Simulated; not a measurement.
**YAs: stress in a strained cell**

Aim: deform YAs (equal xy, yz and zx engineering shear strains of +1 %) and compute stress, forces and field gradients with LAPW, PAW and all-electron datasets made for the crystal.

Program: an electronic-structure code. Level of theory: DFT PBEsol, scalar-relativistic. These are calculated values, not measurements.

## (1) The system as given

Symmetry: Fm-3m, No. 225, cubic system. The conventional cell has a = 5.786 Å, b = 5.786 Å, c = 5.786 Å, α = 90.00°, β = 90.00°, γ = 90.00°. Around Y (site symmetry m-3m) lie 6 As at 2.89 Å. Around As (site symmetry m-3m) lie 6 Y at 2.89 Å.

Coordinates:

```cif
data_structure
_symmetry_space_group_name_H-M 'P 1'
_symmetry_Int_Tables_number 1
_cell_length_a 4.0913
_cell_length_b 4.0913
_cell_length_c 4.0913
_cell_angle_alpha 60.000
_cell_angle_beta 60.000
_cell_angle_gamma 60.000
_cell_volume 48.43
loop_
_atom_site_label
_atom_site_type_symbol
_atom_site_fract_x
_atom_site_fract_y
_atom_site_fract_z
_atom_site_occupancy
Y1 Y 0.00000 0.00000 0.00000 1
As1 As 0.50000 0.50000 0.50000 1
```

Atoms are numbered in the order of the input: Y1, As2.

## (2) The deformed structure

Space group Fm-3m before, R-3m after.

## (3) LAPW, all electrons

File input.yaml:

```yaml
crystal:
  lattice:
    - [0.02893, 2.907465, 2.907465]
    - [2.907465, 0.02893, 2.907465]
    - [2.907465, 2.907465, 0.02893]
  atoms:
    - { symbol: "Y", position: [0.0, 0.0, 0.0] }
    - { symbol: As, position: [0.5, 0.5, 0.5] }
kpoints:
  mp_grid: { grid: [12, 12, 12] }
  band_path:
    path:
      - [0.0, 0.0, 0.0]
      - [0.5, 0.5, 0.5]
      - [0.247543133, 0.5, 0.752456867]
      - [-0.247543133, 0.247543133, 0.5]
      - [0.0, 0.0, 0.5]
      - [0.0, 0.0, 0.0]
      - [-0.3737715665, 0.0, 0.3737715665]
      - [0.0, 0.3737715665, 0.6262284335]
      - [0.0, 0.5, 0.5]
    npoints: 5
scf:
  occupations: { method: fermi_dirac, width: 0.05 }
hamiltonian:
  xc: pbesol
  pseudopotentials: { kind: all_electron, lapw: { basis_error: 0.00025 } }
output:
  forces: true
  stress: true
  eigenvalues: true
```

On the command line:

```
$ dft run input.yaml --threads 1 --pin off --max-ram 3072MiB --backend cpu --events-out ev --progress --plain --runs-dir out
```

The log of the run (excerpt; [...] marks lines left out):

```text
LAPW: plane waves up to 7.803 Å⁻¹, error target 2.5e-4 eV per atom; small_component_spin mean_spin; As in spheres of 1.448 Å, 23 of its electrons in bands, Dirac shells []; Y in spheres of 1.445 Å, 29 of its electrons in bands, Dirac shells []
[...]
Pseudopotentials: kind: all_electron
Pseudopotential: Y, LAPW, valence charge 29, Koelling and Harmon's equation, gaussian nucleus
Pseudopotential: As, LAPW, valence charge 23, Koelling and Harmon's equation, gaussian nucleus
Functional definition: PBEsol
[...]
Crystal: 2 atoms, lattice volume = 48.422 Å³
Basis set: ecut = 232.0053870532042 eV, 399 PW (Γ), exchange–correlation at level 2
Bands: 32, of which v1, the nominal top of the filled ones, is band 26 counted from 1 (25 counted from 0)
Symmetry: 12 space group operations
Space group: R-3m (ITA 166), of the structure as read, at distance tolerance 3.6e-5 Å
k-points: 189 of 1728
[...]
SCF iter   1: F=—  HF=-153550.014998 eV  |F-HF|=—  |Δ(HF+E_count)|=         —  Δρ=2.98e-2  dr2=8.81e-1  ethr=1.69e-3  ⟨swp⟩=2.0  Hψ=36067  notcnv=0
[...]
the basis was enlarged: its passes take 242.4 KiB over the memory plan, 1 of 1 planned eigensolver slots
[...]
SCF iter   7: F=-153549.749103 eV  HF=-153549.749103 eV  |F-HF|=3.84e-9  |Δ(HF+E_count)|=   5.42e-7  Δρ=4.97e-6  dr2=1.55e-8  ethr=9.33e-10  ⟨swp⟩=2.6  Hψ=18299  notcnv=0
[...]
NSCF: frozen V_eff on 41 k-points
SCF converged after 7 iterations
Free energy (F): -153549.749103 eV
[...]
E sigma→0 (E₀):  -153549.748078 eV
Entropy (-TS):   -0.002049 eV (-1.024 meV/atom)
Fermi energy:    11.886035 eV
[...]
--- Forces (eV/Å), atoms counted from 1 ---
  atom   1  Y      0.00000000    -0.00000000    -0.00000000
  atom   2  As    -0.00000000    -0.00000000    -0.00000000
[...]
--- Stress (GPa, compression-positive) ---
       -1.559632      -0.394187      -0.394187
       -0.394187      -1.559632      -0.394187
       -0.394187      -0.394187      -1.559632
  P = ⅓ Tr σ = -1.5596 GPa (-15.596 kbar)
--- Band table (eV; the first three rows and the last of 189) ---
[...]
```

It took 59 s on 1 thread of Arm Neoverse V1, shared host; peak memory 0.8 GiB.

This run gives: pressure -1.56 GPa; no gap.

## (4) PAW with frozen cores

File input.yaml:

```yaml
crystal:
  lattice:
    - [0.02893, 2.907465, 2.907465]
    - [2.907465, 0.02893, 2.907465]
    - [2.907465, 2.907465, 0.02893]
  atoms:
    - { symbol: "Y", position: [0.0, 0.0, 0.0] }
    - { symbol: As, position: [0.5, 0.5, 0.5] }
kpoints:
  mp_grid: { grid: [12, 12, 12] }
scf:
  occupations: { method: fermi_dirac, width: 0.05 }
hamiltonian:
  xc: pbesol
  pseudopotentials: { kind: paw }
output:
  forces: true
  stress: true
  eigenvalues: true
  efg: { contact_densities: true }
```

On the command line:

```
$ dft run input.yaml --threads 1 --pin off --max-ram 3072MiB --backend cpu --events-out ev --progress --plain --runs-dir out
```

The log of the run (excerpt; [...] marks lines left out):

```text
Y: output.efg is read without spin–orbit coupling, which moves field gradients at and beside such atoms by some per cent and up to a factor of two; PAW files take it under magnetization.noncollinear and magnetization.spin_orbit
[...]
Pseudopotentials: kind: paw
Pseudopotential: Y, paw, valence charge 11, recommended cutoff 420 eV (normal)
Pseudopotential: As, paw, valence charge 15, recommended cutoff 420 eV (normal)
[... 1 set-up line as earlier in the session ...]
[...]
Crystal: 2 atoms, lattice volume = 48.422 Å³
Basis set: ecut = 420 eV, 941 PW (Γ), exchange–correlation on 60×60×60 points (8 copies of the dense FFT grid, shifted against one another)
Bands: 17, of which v1, the nominal top of the filled ones, is band 13 counted from 1 (12 counted from 0)
[... 2 set-up lines as earlier in the session ...]
k-points: 189 of 1728
[...]
  atom   1  Y     -0.00000000     0.00000000     0.00000000
  atom   2  As     0.00000000     0.00000000    -0.00000000
[...]
--- Stress (GPa, compression-positive) ---
       -1.562873      -0.394222      -0.394222
       -0.394222      -1.562873      -0.394222
       -0.394222      -0.394222      -1.562873
  P = ⅓ Tr σ = -1.5629 GPa (-15.629 kbar)
--- PAW observables at the nuclei: V_zz in 10²¹ V/m², potentials from the cell's mean, atoms counted from 1 ---
  atom   1  Y  V_zz =    -0.087579   η = 0.0000   by run symmetry: allowed
            electrostatic potential = -5715.831691 V   contact ρ = 443146.111400 e/Å³
  atom   2  As V_zz =    +0.028226   η = 0.0000   by run symmetry: allowed
            electrostatic potential = -4517.745548 V   contact ρ = 235046.500955 e/Å³
--- Band table (eV; the first three rows and the last of 189) ---
  k-point 0: bands = ["-31.6503", "-23.8472", "-23.8472", "-23.8321", "-23.8321", "-23.8320", "-11.6244", "-11.6213", "-11.6213", "-0.4086", "11.0351", "11.1388", "11.1388", "11.8751", "12.0061", "12.0061", "12.7621"]
[...]
```

It took 8.7 s on 1 thread of Arm Neoverse V1, shared host; peak memory 0.46 GiB.

Result: pressure -1.56 GPa; no gap; Vzz Y1 -0.09 (η = 0.00), As2 0.03 (η = 0.00) (10²¹ V/m²).

## (5) All-electron PAW on datasets made for the crystal

Edit input.yaml of step 4 so:

```diff
@@ -14,3 +14,3 @@
   xc: pbesol
-  pseudopotentials: { kind: paw }
+  pseudopotentials: { kind: all_electron, datasets: crystal }
 output:
```

On the command line:

```
$ dft run input.yaml --threads 1 --pin off --max-ram 3072MiB --backend cpu --events-out ev --progress --plain --runs-dir out
```

The log of the run (excerpt; [...] marks lines left out):

```text
[...]
Y: output.efg is read without spin–orbit coupling, which moves field gradients at and beside such atoms by some per cent and up to a factor of two; PAW files take it under magnetization.noncollinear and magnetization.spin_orbit
[...]
[... 1 set-up line as earlier in the session ...]
Pseudopotential: Y, paw, valence charge 11, recommended cutoff 300 eV (normal), Koelling and Harmon's equation, gaussian nucleus
Pseudopotential: As, paw, valence charge 15, recommended cutoff 300 eV (normal), Koelling and Harmon's equation, gaussian nucleus
[... 1 set-up line as earlier in the session ...]
[...]
Crystal: 2 atoms, lattice volume = 48.422 Å³
Basis set: ecut = 300 eV, 549 PW (Γ), exchange–correlation on 48×48×48 points (8 copies of the dense FFT grid, shifted against one another)
Bands: 17, of which v1, the nominal top of the filled ones, is band 13 counted from 1 (12 counted from 0)
[... 1 set-up line as earlier in the session ...]
[...]
--- Forces (eV/Å), atoms counted from 1 ---
  atom   1  Y      0.00000000     0.00000000     0.00000000
  atom   2  As     0.00000000     0.00000000     0.00000000
[...]
--- Stress (GPa, compression-positive) ---
       -1.559940      -0.394181      -0.394181
       -0.394181      -1.559940      -0.394181
       -0.394181      -0.394181      -1.559940
  P = ⅓ Tr σ = -1.5599 GPa (-15.599 kbar)
--- PAW observables at the nuclei: V_zz in 10²¹ V/m², potentials from the cell's mean, atoms counted from 1 ---
  atom   1  Y  V_zz =    -0.088363   η = 0.0000   by run symmetry: allowed
            electrostatic potential = -5713.926722 V   contact ρ = 443210.917906 e/Å³
  atom   2  As V_zz =    +0.027597   η = 0.0000   by run symmetry: allowed
            electrostatic potential = -4516.060114 V   contact ρ = 235115.668467 e/Å³
--- Band table (eV; the first three rows and the last of 189) ---
  k-point 0: bands = ["-30.3696", "-22.5639", "-22.5639", "-22.5488", "-22.5488", "-22.5487", "-10.3427", "-10.3395", "-10.3395", "0.8724", "12.3161", "12.4197", "12.4197", "13.1560", "13.2870"]
[...]
```

It took 33 s on 1 thread of Arm Neoverse V1, shared host; peak memory 0.72 GiB.

Result: pressure -1.56 GPa; no gap; Vzz Y1 -0.09 (η = 0.00), As2 0.03 (η = 0.00) (10²¹ V/m²).

## (6) Side by side

Stress (GPa, compression positive):

| method | xx | yy | zz | yz | xz | xy |
| --- | --- | --- | --- | --- | --- | --- |
| LAPW | -1.56 | -1.56 | -1.56 | -0.39 | -0.39 | -0.39 |
| PAW | -1.56 | -1.56 | -1.56 | -0.39 | -0.39 | -0.39 |
| crystal datasets | -1.56 | -1.56 | -1.56 | -0.39 | -0.39 | -0.39 |

| method | pressure (GPa) | Vzz Y1 (10²¹ V/m²) | Vzz As2 (10²¹ V/m²) | SCF cycles, all passes |
| --- | --- | --- | --- | --- |
| LAPW | -1.56 | – | – | 7 |
| PAW | -1.56 | -0.09 | 0.03 | 6 |
| crystal datasets | -1.56 | -0.09 | 0.03 | 13 |

## (7) What came out

| quantity | value |
| --- | --- |
| pressure | LAPW -1.56, PAW -1.56, crystal datasets -1.56 GPa |
| largest shear or deviatoric stress (LAPW) | 0.39 GPa |

In words: The largest part of the stress beyond the pressure is 0.39 GPa in size; the atoms are carried along and not relaxed. No run of the undeformed cell stands beside it, so the pressure holds what the given cell had before the change. PAW: stress within 0.01 GPa of LAPW. Crystal datasets: stress within 0.01 GPa of LAPW.
